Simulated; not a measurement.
# CuO: a scan of the volume

Aim, for CuO: follow the energy without spin against volume.

Program: an electronic-structure code. Level of theory: DFT r2SCAN+U, scalar-relativistic, plane waves, PAW. These are calculated values, not measurements.

1 further run of the same task is left out (it didn't finish). Runs told in other sessions of the task aren't counted.

## 1. The structure to begin with

The structure is monoclinic, space group Cc (No. 9). The conventional cell has a = 4.689 Å, b = 3.427 Å, c = 5.132 Å, α = 90.00°, β = 99.65°, γ = 90.00°. Cu (site symmetry 1) is surrounded by 4 O at 1.91 to 2.02 Å. O (site symmetry 1) has 4 Cu at 1.91 to 2.02 Å in its first shell of neighbours.

Structure file:

```xyz
4
Lattice="2.3447 -1.7134 0.0000 2.3447 1.7134 0.0000 -0.8606 0.0000 5.0594" Properties=species:S:1:pos:R:3 pbc="T T T"
Cu    1.1723    0.8457    0.0000
Cu    0.7421   -0.8457    2.5297
O     2.0724   -0.2841    1.2836
O     1.6421    0.2841    3.8133
```

The structure comes from the Crystallography Open Database; it is used as listed.

## 2. The base input

The input, input.yaml:

```yaml
crystal:
  lattice:
    - [2.34465, -1.7134, 0.0]
    - [2.34465, 1.7134, 0.0]
    - [-0.86055, 0.0, 5.05944]
  atoms:
    - { symbol: Cu, position: [0.0032, 0.4968, 0.0], spin: 0.77 }
    - { symbol: Cu, position: [0.4968, 0.0032, 0.5], spin: 0.77 }
    - { symbol: O, position: [0.5714, 0.4056, 0.2537], spin: 0.32 }
    - { symbol: O, position: [0.4056, 0.5714, 0.7537], spin: 0.32 }
basis:
  ecutwfc: 500
kpoints:
  mp_grid: { grid: [10, 10, 6] }
hamiltonian:
  xc: r2scan
  hubbard: { sites: [{ species: Cu, l: d, u_eff: 4.0 }] }
scf:
  occupations: { method: gaussian, width: 0.02 }
output:
  forces: true
  stress: true
  eigenvalues: true
  populations: true
  write_density: true
  write_potential: true
  elf: true
  volumetric_format: npy
magnetization:
  spin_polarized: true
```

Its results, from an earlier run: -3598.9868 eV/atom at zero smearing, pressure 1.32 GPa, largest force 0.852 eV/Å, gap on the mesh 0.66 eV, site moments Cu +0.70 (×2), O +0.29 (×2) μB, in 26 SCF cycles and 3.5 min.

## 3. V/V0 = 0.8, start: no spin polarisation

The input, input.yaml:

```yaml
crystal:
  lattice:
    - [2.1765802517, -1.5905796615, 0.0]
    - [2.1765802517, 1.5905796615, 0.0]
    - [-0.7988638542, 0.0, 4.6967680417]
  atoms:
    - { symbol: Cu, position: [0.0032, 0.4968, 0.0] }
    - { symbol: Cu, position: [0.4968, 0.0032, 0.5] }
    - { symbol: O, position: [0.5714, 0.4056, 0.2537] }
    - { symbol: O, position: [0.4056, 0.5714, 0.7537] }
basis:
  ecutwfc: 500
kpoints:
  mp_grid: { grid: [10, 10, 6] }
hamiltonian:
  xc: r2scan
  hubbard: { sites: [{ species: Cu, l: d, u_eff: 4.0 }] }
scf:
  occupations: { method: gaussian, width: 0.02 }
output:
  forces: true
  stress: true
  eigenvalues: true
```

Command:

```sh
> dft run input.yaml --threads 1 --pin off --max-ram 2560MiB --backend cpu --events-out ev --progress --plain --runs-dir out
```

Standard output, shortened:

```text
Warning: RAYON_NUM_THREADS=1 ignored (pool sized by the plan → 1); use --threads N
Cu: projections on atomic orbitals take those of the free atom [Ne] 3s2 3p6 3d10 4s1, of charge +0.00 (hamiltonian.pseudopotentials.projection_atoms); the dataset's partial waves leave at most 2.0e-6 of an orbital's norm unspanned inside its sphere
O: projections on atomic orbitals take those of the free atom [He] 2s2 2p4, of charge +0.00 (hamiltonian.pseudopotentials.projection_atoms); the dataset's partial waves leave at most 1.9e-8 of an orbital's norm unspanned inside its sphere
[...]
Pseudopotentials: kind: paw
Pseudopotential: Cu, paw, valence charge 19, recommended cutoff 500 eV (meta_gga), Cu.paw
Pseudopotential: O, paw, valence charge 6, recommended cutoff 500 eV (meta_gga), O.paw
Functional definition: r2SCAN
[...]
Crystal: 4 atoms, lattice volume = 32.521 Å³
Basis set: ecut = 500 eV, 833 PW (Γ), exchange–correlation on 80×80×144 points (64 copies of the dense FFT grid, shifted against one another)
Bands: 30, of which v1, the nominal top of the filled ones, is band 25 counted from 1 (24 counted from 0)
Symmetry: 2 space group operations
Space group: Cc (ITA 9), of the structure as read, at distance tolerance 3.2e-5 Å
k-points: 172 of 600 (time reversal used)
[...]
SCF iter   1: F=—  HF=-14393.157269 eV  |F-HF|=—  |Δ(HF+E_count)|=         —  Δρ=6.67e-2  dr2=6.61e-1  dr2_τ=1.22e-1  ethr=1.32e-3  ⟨swp⟩=1.0  Hψ=24519  notcnv=0
[...]
SCF iter   9: F=-14393.938460 eV  HF=-14393.938460 eV  |F-HF|=1.81e-9  |Δ(HF+E_count)|=   4.30e-7  Δρ=1.53e-5  dr2=6.41e-8  dr2_τ=3.07e-9  ethr=2.00e-10  ⟨swp⟩=6.4  Hψ=24154  notcnv=0
[...]
SCF converged after 9 iterations
Free energy (F): -14393.938460 eV
[...]
E sigma→0 (E₀):  -14393.938211 eV
Entropy (-TS):   -0.000498 eV (-0.124 meV/atom)
Fermi energy:    16.625575 eV
[...]
--- Forces (eV/Å), atoms counted from 1 ---
  atom   1  Cu    -1.29817469     0.86365003     0.56998072
  atom   2  Cu    -1.29817469    -0.86365003     0.56998072
  atom   3  O      1.29817192    -0.76072826    -0.56997646
  atom   4  O      1.29817192     0.76072826    -0.56997646
[...]
--- Stress (GPa, compression-positive) ---
       70.645310       0.000000     -11.361946
        0.000000      52.381256       0.000000
      -11.361942       0.000000      79.000340
  P = ⅓ Tr σ = 67.3423 GPa (673.423 kbar)
--- Band table (eV; the first three rows and the last of 172) ---
[...]
Occupation matrices written to <dir>
```

Wall time 42 s (1 thread of Intel Xeon Platinum 8259CL at 2.50GHz (Skylake/Cascade Lake), shared host); peak memory 0.65 GiB.

This run gives -3598.4846 eV/atom at zero smearing, pressure 67.34 GPa, largest force 1.660 eV/Å and no gap on the mesh. The log warns that the count of filled bands differs between k-points.

## 4. V/V0 = 0.86, start: no spin polarisation

Changes to input.yaml since step 3:

```diff
@@ -2,5 +2,5 @@
   lattice:
-    - [2.1765802517, -1.5905796615, 0.0]
-    - [2.1765802517, 1.5905796615, 0.0]
-    - [-0.7988638542, 0.0, 4.6967680417]
+    - [2.2296883904, -1.6293894987, 0.0]
+    - [2.2296883904, 1.6293894987, 0.0]
+    - [-0.8183559782, 0.0, 4.8113682766]
   atoms:
@@ -23 +23,5 @@
   eigenvalues: true
+  write_density: true
+  write_potential: true
+  elf: true
+  volumetric_format: npy
```

Command:

```sh
> dft run input.yaml --threads 1 --pin off --max-ram 2560MiB --backend cpu --events-out ev --progress --plain --runs-dir out
```

Standard output, shortened:

```text
Warning: RAYON_NUM_THREADS=1 ignored (pool sized by the plan → 1); use --threads N
Cu: projections on atomic orbitals take those of the free atom [Ne] 3s2 3p6 3d10 4s1, of charge +0.00 (hamiltonian.pseudopotentials.projection_atoms); the dataset's partial waves leave at most 2.0e-6 of an orbital's norm unspanned inside its sphere
O: projections on atomic orbitals take those of the free atom [He] 2s2 2p4, of charge +0.00 (hamiltonian.pseudopotentials.projection_atoms); the dataset's partial waves leave at most 1.9e-8 of an orbital's norm unspanned inside its sphere
[...]
[... 4 set-up lines as earlier in the session ...]
[...]
Crystal: 4 atoms, lattice volume = 34.960 Å³
[...]
SCF iter   9: F=-14394.732921 eV  HF=-14394.732921 eV  |F-HF|=8.57e-9  |Δ(HF+E_count)|=   6.64e-7  Δρ=1.68e-5  dr2=8.34e-8  dr2_τ=3.65e-9  ethr=2.00e-10  ⟨swp⟩=9.9  Hψ=36542  notcnv=0
[...]
SCF converged after 9 iterations
Free energy (F): -14394.732921 eV
[...]
E sigma→0 (E₀):  -14394.732742 eV
Entropy (-TS):   -0.000358 eV (-0.090 meV/atom)
Fermi energy:    14.843709 eV
[...]
--- Forces (eV/Å), atoms counted from 1 ---
  atom   1  Cu    -1.05487755     0.67098408     0.45346702
  atom   2  Cu    -1.05487755    -0.67098408     0.45346702
  atom   3  O      1.05487160    -0.36390732    -0.45346501
  atom   4  O      1.05487160     0.36390732    -0.45346501
[...]
--- Stress (GPa, compression-positive) ---
       40.653586      -0.000000      -7.202246
       -0.000000      30.355688      -0.000000
       -7.202244      -0.000000      45.110934
  P = ⅓ Tr σ = 38.7067 GPa (387.067 kbar)
--- Band table (eV; the first three rows and the last of 172) ---
[...]
Occupation matrices written to <dir>
```

Run time: 50 s. Hardware: 1 thread of Intel Xeon Platinum 8259CL at 2.50GHz (Skylake/Cascade Lake), shared host; peak memory 0.68 GiB.

The maps below are laid out on this run's own conventional cell (a, b, c = 4.459, 3.259, 4.880 Å).

Density in a lattice plane of the grid's cell (edges 4.46 and 4.88 Å, at 0.247 of the third edge), which holds Cu.

Ten even steps from ' ' (0.07 e/Å³) to '@' (62.28 e/Å³):
```
      ..--**++::                            
        ......                              
                                            
                                            
                                            
                                            
                                            
                                ......      
                              ::++**--..    
                            ..==@@@@==..    
                            ..--**++::      
                              ......        
                                            
                                            
                                            
                                            
                                            
          ......                            
        ::++**--..                          
      ..==@@@@==..                          
```
Columns run along the first of these edges and rows up along the second, over one cell in 22 and 20 even steps from the bottom left corner. Atoms in the plane (fractional): Cu at (0.25, 0.00), Cu at (0.75, 0.50).

ELF in the same plane.

Values, 12 rows by 10 columns:
```
0.10 0.19 0.46 0.35 0.15 0.39 0.37 0.11 0.04 0.06
0.19 0.12 0.17 0.14 0.57 0.81 0.71 0.25 0.05 0.13
0.30 0.15 0.08 0.35 0.80 0.82 0.77 0.24 0.09 0.19
0.17 0.09 0.06 0.36 0.76 0.81 0.46 0.13 0.16 0.12
0.11 0.05 0.04 0.14 0.39 0.34 0.13 0.35 0.46 0.20
0.11 0.08 0.04 0.05 0.07 0.10 0.24 0.79 0.78 0.24
0.38 0.35 0.10 0.04 0.06 0.10 0.19 0.45 0.35 0.14
0.80 0.70 0.24 0.05 0.14 0.20 0.12 0.16 0.14 0.55
0.83 0.76 0.22 0.09 0.20 0.33 0.17 0.08 0.33 0.79
0.81 0.44 0.13 0.17 0.13 0.18 0.10 0.05 0.34 0.74
0.32 0.13 0.35 0.45 0.20 0.11 0.05 0.04 0.13 0.38
0.10 0.24 0.78 0.78 0.24 0.11 0.08 0.04 0.05 0.07
```
Columns run along the first of these edges and rows up along the second, over one cell in 10 and 12 even steps from the bottom left corner. Atoms in the plane (fractional): Cu at (0.25, 0.00), Cu at (0.75, 0.50).

Both are smooth fields of the valence electrons: close to the nuclei they are not physical.

Maxima of ELF outside the ion cores: 0.84 beside O, off the lines to its neighbours, 0.6 Å from O; 0.83 on the O–Cu line, 0.6 Å from O; 0.83 in the shell around O, 0.6 Å from O.

This run gives -3598.6832 eV/atom at zero smearing, pressure 38.71 GPa, largest force 1.330 eV/Å and no gap on the mesh. The log warns that the count of filled bands differs between k-points.

## 5. V/V0 = 0.92, start: no spin polarisation

Changes to input.yaml since step 4:

```diff
@@ -2,5 +2,5 @@
   lattice:
-    - [2.2296883904, -1.6293894987, 0.0]
-    - [2.2296883904, 1.6293894987, 0.0]
-    - [-0.8183559782, 0.0, 4.8113682766]
+    - [2.2803803914, -1.6664336948, 0.0]
+    - [2.2803803914, 1.6664336948, 0.0]
+    - [-0.8369613144, 0.0, 4.9207548109]
   atoms:
```

Command:

```sh
> dft run input.yaml --threads 1 --pin off --max-ram 2560MiB --backend cpu --events-out ev --progress --plain --runs-dir out
```

Standard output, shortened:

```text
Warning: RAYON_NUM_THREADS=1 ignored (pool sized by the plan → 1); use --threads N
Cu: projections on atomic orbitals take those of the free atom [Ne] 3s2 3p6 3d10 4s1, of charge +0.00 (hamiltonian.pseudopotentials.projection_atoms); the dataset's partial waves leave at most 2.0e-6 of an orbital's norm unspanned inside its sphere
O: projections on atomic orbitals take those of the free atom [He] 2s2 2p4, of charge +0.00 (hamiltonian.pseudopotentials.projection_atoms); the dataset's partial waves leave at most 1.9e-8 of an orbital's norm unspanned inside its sphere
[...]
[... 4 set-up lines as earlier in the session ...]
[...]
Crystal: 4 atoms, lattice volume = 37.399 Å³
[...]
SCF iter  10: F=-14395.159557 eV  HF=-14395.159557 eV  |F-HF|=1.35e-9  |Δ(HF+E_count)|=   3.99e-8  Δρ=3.28e-6  dr2=3.65e-9  dr2_τ=1.21e-10  ethr=2.00e-10  ⟨swp⟩=10.4  Hψ=32580  notcnv=0
[...]
SCF converged after 10 iterations
Free energy (F): -14395.159557 eV
[...]
E sigma→0 (E₀):  -14395.159302 eV
Entropy (-TS):   -0.000510 eV (-0.128 meV/atom)
Fermi energy:    13.298859 eV
[...]
--- Forces (eV/Å), atoms counted from 1 ---
  atom   1  Cu    -0.85731212     0.51901827     0.36020081
  atom   2  Cu    -0.85731212    -0.51901827     0.36020081
  atom   3  O      0.85730875    -0.06054146    -0.36019662
  atom   4  O      0.85730875     0.06054146    -0.36019662
[...]
--- Stress (GPa, compression-positive) ---
       19.516704       0.000000      -4.237816
        0.000000      14.842779       0.000000
       -4.237812       0.000000      21.163168
  P = ⅓ Tr σ = 18.5076 GPa (185.076 kbar)
--- Band table (eV; the first three rows and the last of 172) ---
[...]
Occupation matrices written to <dir>
```

It took 52 s on 1 thread of Intel Xeon Platinum 8259CL at 2.50GHz (Skylake/Cascade Lake), shared host; peak memory 0.7 GiB.

The maps below are laid out on this run's own conventional cell (a, b, c = 4.561, 3.333, 4.991 Å).

Density in a lattice plane of the grid's cell (edges 4.56 and 4.99 Å, at 0.247 of the third edge), which holds Cu.

Ten even steps from '0' (0.07 e/Å³) to '9' (54.06 e/Å³):
```
0001365200000000000000
0000111000000000000000
0000000000000000000000
0000000000000000000000
0000000000000000000000
0000000000000000000000
0000000000000000000000
0000000000000000111000
0000000000000002563100
0000000000000015995100
0000000000000013652000
0000000000000001110000
0000000000000000000000
0000000000000000000000
0000000000000000000000
0000000000000000000000
0000000000000000000000
0000011100000000000000
0000256310000000000000
0001599510000000000000
```
Columns run along the first of these edges and rows up along the second, over one cell in 22 and 20 even steps from the bottom left corner. Atoms in the plane (fractional): Cu at (0.25, 0.00), Cu at (0.75, 0.50).

ELF in the same plane.

Ten even steps from ' ' (0.04) to '@' (0.88):
```
  ..::--**%%##==::....::::::..              
    ..::--==--::....--++++++--..            
....  ..........::++##%%%%##++--..        ..
::....      ..::++%%@@@@@@%%**--..      ..::
--::..      ..==##@@@@@@@@%%**--..    ....::
::::..      ::++##%%@@@@@@##==..        ..::
....        ..==**%%%%%%##==................
              ::==++++++--....::--==--::....
                ..::::......::==##%%**--::..
                        ..::--##@@@@##--::..
..::....                ....--**%%##==::....
++++==--..                ..::--==--::....--
%%%%##++::        ........  ..........::++##
@@@@%%**--..      ..::::::..      ..::++%%@@
@@@@%%**--..    ..::----::..      ..==##%%@@
@@@@##==..        ..::::::..      ::++##%%@@
%%##==....................        ..==**##%%
==::....::--==--::....              ::--++++
......::==##%%**--::..                ....::
  ..::--##@@@@##--::..                      
```
Columns run along the first of these edges and rows up along the second, over one cell in 22 and 20 even steps from the bottom left corner. Atoms in the plane (fractional): Cu at (0.25, 0.00), Cu at (0.75, 0.50).

Both are smooth fields of the valence electrons: close to the nuclei they are not physical.

Outside the cores ELF peaks at 0.84 beside O, off the lines to its neighbours, 0.6 Å from O; 0.84 on the O–Cu line, 0.6 Å from O; 0.83 in the shell around O, 0.6 Å from O.

Result: -3598.7898 eV/atom at zero smearing, pressure 18.51 GPa, largest force 1.065 eV/Å and no gap on the mesh. The log warns that the count of filled bands differs between k-points.

## 6. V/V0 = 0.96, start: no spin polarisation

Changes to input.yaml since step 5:

```diff
@@ -2,5 +2,5 @@
   lattice:
-    - [2.2803803914, -1.6664336948, 0.0]
-    - [2.2803803914, 1.6664336948, 0.0]
-    - [-0.8369613144, 0.0, 4.9207548109]
+    - [2.312961656, -1.6902431073, 0.0]
+    - [2.312961656, 1.6902431073, 0.0]
+    - [-0.8489195202, 0.0, 4.9910608069]
   atoms:
@@ -23,5 +23 @@
   eigenvalues: true
-  write_density: true
-  write_potential: true
-  elf: true
-  volumetric_format: npy
```

Command:

```sh
> dft run input.yaml --threads 1 --pin off --max-ram 2560MiB --backend cpu --events-out ev --progress --plain --runs-dir out
```

Standard output, shortened:

```text
Warning: RAYON_NUM_THREADS=1 ignored (pool sized by the plan → 1); use --threads N
Cu: projections on atomic orbitals take those of the free atom [Ne] 3s2 3p6 3d10 4s1, of charge +0.00 (hamiltonian.pseudopotentials.projection_atoms); the dataset's partial waves leave at most 2.0e-6 of an orbital's norm unspanned inside its sphere
O: projections on atomic orbitals take those of the free atom [He] 2s2 2p4, of charge +0.00 (hamiltonian.pseudopotentials.projection_atoms); the dataset's partial waves leave at most 1.9e-8 of an orbital's norm unspanned inside its sphere
[...]
[... 4 set-up lines as earlier in the session ...]
[...]
Crystal: 4 atoms, lattice volume = 39.025 Å³
[...]
SCF iter  10: F=-14395.294244 eV  HF=-14395.294244 eV  |F-HF|=1.33e-9  |Δ(HF+E_count)|=   2.73e-8  Δρ=3.47e-6  dr2=4.34e-9  dr2_τ=1.34e-10  ethr=2.00e-10  ⟨swp⟩=7.4  Hψ=18541  notcnv=0
[...]
SCF converged after 10 iterations
Free energy (F): -14395.294244 eV
[...]
E sigma→0 (E₀):  -14395.294005 eV
Entropy (-TS):   -0.000479 eV (-0.120 meV/atom)
Fermi energy:    12.379972 eV
[...]
--- Forces (eV/Å), atoms counted from 1 ---
  atom   1  Cu    -0.74485064     0.43462289     0.30797645
  atom   2  Cu    -0.74485064    -0.43462289     0.30797645
  atom   3  O      0.74484682     0.10322552    -0.30797013
  atom   4  O      0.74484682    -0.10322552    -0.30797013
[...]
--- Stress (GPa, compression-positive) ---
        8.951576      -0.000000      -2.736470
       -0.000000       7.108229       0.000000
       -2.736468       0.000000       9.181802
  P = ⅓ Tr σ = 8.4139 GPa (84.139 kbar)
--- Band table (eV; the first three rows and the last of 172) ---
[...]
Occupation matrices written to <dir>
```

It took 47 s on 1 thread of Intel Xeon Platinum 8259CL at 2.50GHz (Skylake/Cascade Lake), shared host; peak memory 0.71 GiB.

Result: -3598.8235 eV/atom at zero smearing, pressure 8.41 GPa, largest force 0.916 eV/Å and no gap on the mesh. The log warns that the count of filled bands differs between k-points.

[end of part 1 of 2]
